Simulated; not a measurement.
Nudged elastic band run: HW8C8O

The input (input.yaml):

```yaml
crystal:
  lattice:
    - [5.68964, 0.0, 0.0]
    - [0.0, 5.58812, 0.0]
    - [0.0, 0.0, 15.106144]
  atoms:
    - { symbol: W, position: [0.0, 0.0, 0.0661982] }
    - { symbol: C, position: [0.49505278, 0.25512771, 0.16709477] }
    - { symbol: W, position: [0.23916101, -0.01030214, 0.23364772] }
    - { symbol: C, position: [0.41400025, 0.17094026, 0.33281528] }
    - { symbol: W, position: [0.0, 0.5, 0.0661982] }
    - { symbol: C, position: [0.50312489, 0.75580613, 0.17726255] }
    - { symbol: W, position: [0.25574728, 0.49245225, 0.23172369] }
    - { symbol: C, position: [0.08416149, 0.6587912, 0.34383644] }
    - { symbol: W, position: [0.5, 0.0, 0.0661982] }
    - { symbol: C, position: [0.99289309, 0.25213379, 0.17759906] }
    - { symbol: W, position: [0.73470802, 0.01584888, 0.23693298] }
    - { symbol: C, position: [0.57531028, 0.33837261, 0.33415545] }
    - { symbol: W, position: [0.5, 0.5, 0.0661982] }
    - { symbol: C, position: [1.00577443, 0.74440578, 0.16777653] }
    - { symbol: W, position: [0.75859771, 0.51478791, 0.2362514] }
    - { symbol: C, position: [0.91737458, 0.83767413, 0.32666654] }
    - { symbol: O, position: [0.14325246, 0.59303694, 0.42754951] }
    - { symbol: H, position: [0.05358642, 0.69330734, 0.46851072] }
basis:
  ecutwfc: 420.0
kpoints:
  mp_grid: { grid: [3, 3, 1] }
hamiltonian:
  xc: pbe
  dispersion: d3bj
  pseudopotentials: { kind: paw, paw: { folder: soft_1 } }
scf:
  occupations: { method: gaussian, width: 0.05 }
  lower_state_search: "off"
neb:
  images: 7
  f_tol: 0.05
  initial_path: idpp
  max_iterations: 80
  optimiser: fire
  constraints: [{ sites: [0, 4, 8, 12] }]
  final_atoms:
    - { symbol: W, position: [0.0, 0.0, 0.06619823] }
    - { symbol: C, position: [0.49336511, 0.24724636, 0.17070286] }
    - { symbol: W, position: [0.26428133, 0.01290627, 0.25248983] }
    - { symbol: C, position: [0.33815723, 0.27252227, 0.33785506] }
    - { symbol: W, position: [0.0, 0.5, 0.06619823] }
    - { symbol: C, position: [0.49561873, 0.75098959, 0.17497621] }
    - { symbol: W, position: [0.25124101, 0.50577039, 0.23188011] }
    - { symbol: C, position: [0.46012874, 0.93793847, 0.3600677] }
    - { symbol: W, position: [0.5, 0.0, 0.06619823] }
    - { symbol: C, position: [0.99731788, 0.25538027, 0.17362477] }
    - { symbol: W, position: [0.7547501, 0.0036141, 0.22383614] }
    - { symbol: C, position: [0.52514528, 0.42792191, 0.34525522] }
    - { symbol: W, position: [0.5, 0.5, 0.06619823] }
    - { symbol: C, position: [0.99715065, 0.74516718, 0.16918666] }
    - { symbol: W, position: [0.73920833, 0.50028498, 0.22845195] }
    - { symbol: C, position: [0.99303333, 0.7516698, 0.27743383] }
    - { symbol: O, position: [0.55736029, 0.91023428, 0.42769093] }
    - { symbol: H, position: [0.56383223, 0.52874577, 0.40549769] }
  order_check: true
```

Run as:

```bash
$ dft run input.yaml --threads 4 --pin off --max-ram 10240MiB --backend cpu --events-out ev --progress --plain --runs-dir out
```

Output, in part (warnings, iteration lines):

```
NEB end point (image 0): max|allowed force component| = 1.199e-2 eV/Å (the criterion of neb.relax_end_points is 1.000e-2)
NEB end point (image 8): max|allowed force component| = 2.039e-2 eV/Å (the criterion of neb.relax_end_points is 1.000e-2)
NEB iter   1: max|band force component| = 4.945e0 eV/Å  barrier→ = 5.8709 eV  barrier← = 5.7025 eV  Δτ_max = 0.0792 Å  (106 SCF iters)
NEB iter   2: max|band force component| = 5.228e0 eV/Å  barrier→ = 5.2980 eV  barrier← = 5.1296 eV  Δτ_max = 0.0817 Å  (62 SCF iters)
NEB iter   3: max|band force component| = 4.881e0 eV/Å  barrier→ = 4.8310 eV  barrier← = 4.6626 eV  Δτ_max = 0.0918 Å  (60 SCF iters)
NEB iter   4: max|band force component| = 7.318e0 eV/Å  barrier→ = 4.5710 eV  barrier← = 4.4027 eV  Δτ_max = 0.0286 Å  (61 SCF iters)
NEB iter   5: max|band force component| = 3.013e0 eV/Å  barrier→ = 4.5031 eV  barrier← = 4.3347 eV  Δτ_max = 0.0337 Å  (51 SCF iters)
NEB iter   6: max|band force component| = 3.108e0 eV/Å  barrier→ = 4.4072 eV  barrier← = 4.2388 eV  Δτ_max = 0.0154 Å  (52 SCF iters)
NEB iter   7: max|band force component| = 2.772e0 eV/Å  barrier→ = 4.3657 eV  barrier← = 4.1973 eV  Δτ_max = 0.0296 Å  (47 SCF iters)
NEB iter   8: max|band force component| = 2.886e0 eV/Å  barrier→ = 4.2878 eV  barrier← = 4.1194 eV  Δτ_max = 0.0156 Å  (50 SCF iters)
[... lines left out ...]
NEB iter  80: max|band force component| = 6.150e-1 eV/Å  barrier→ = 1.8213 eV  barrier← = 1.6529 eV  CI = image 5  Δτ_max = 0.0518 Å  (42 SCF iters)
Error: NEB band did not converge after 80 iterations: max|band force component| = 6.15e-1 eV/Å (threshold 5.0e-2); raise `neb.max_iterations` in a new run, which can start from the last band evaluated (`neb.initial_path`, with `crystal.atoms` and `neb.final_atoms` set to its first and last images), …
```

The run ended unconverged. The band didn't meet its force threshold, so its energies are provisional: the largest band force was still 0.62 eV/Å, and over the last iterations the top moved between 1.82 and 1.85 eV. Limits of this set-up: coarse k mesh, thin slab, slab without dipole correction, a typed lattice constant that wasn't relaxed here.

Final band (atoms are numbered from 1 in the order of the input):

```json
{"image": "0", "path coordinate (Å)": "0.00", "energy (eV)": "0.00", "C4–W11 (Å)": "2.49", "W7–C8 (Å)": "2.16", "C8–W15 (Å)": "2.59"}
{"image": "1", "path coordinate (Å)": "0.93", "energy (eV)": "0.19", "C4–W11 (Å)": "2.45", "W7–C8 (Å)": "2.16", "C8–W15 (Å)": "2.81"}
{"image": "2", "path coordinate (Å)": "1.88", "energy (eV)": "0.35", "C4–W11 (Å)": "2.46", "W7–C8 (Å)": "2.18", "C8–W15 (Å)": "2.94"}
{"image": "3", "path coordinate (Å)": "2.86", "energy (eV)": "0.68", "C4–W11 (Å)": "2.74", "W7–C8 (Å)": "2.10", "C8–W15 (Å)": "3.28"}
{"image": "4", "path coordinate (Å)": "3.87", "energy (eV)": "1.51", "C4–W11 (Å)": "3.11", "W7–C8 (Å)": "2.09", "C8–W15 (Å)": "3.39"}
{"image": "5", "path coordinate (Å)": "4.95", "energy (eV)": "1.82", "C4–W11 (Å)": "3.14", "W7–C8 (Å)": "2.37", "C8–W15 (Å)": "3.18"}
{"image": "6", "path coordinate (Å)": "5.78", "energy (eV)": "0.45", "C4–W11 (Å)": "3.17", "W7–C8 (Å)": "2.87", "C8–W15 (Å)": "3.61"}
{"image": "7", "path coordinate (Å)": "6.54", "energy (eV)": "0.23", "C4–W11 (Å)": "3.26", "W7–C8 (Å)": "3.22", "C8–W15 (Å)": "3.70"}
{"image": "8", "path coordinate (Å)": "7.34", "energy (eV)": "0.17", "C4–W11 (Å)": "3.29", "W7–C8 (Å)": "3.32", "C8–W15 (Å)": "3.53"}
```

The run took 15 min on 4 threads of AMD EPYC 9R45 96-Core Processor (Zen 5), on a shared host, peak memory 2.9 GiB.
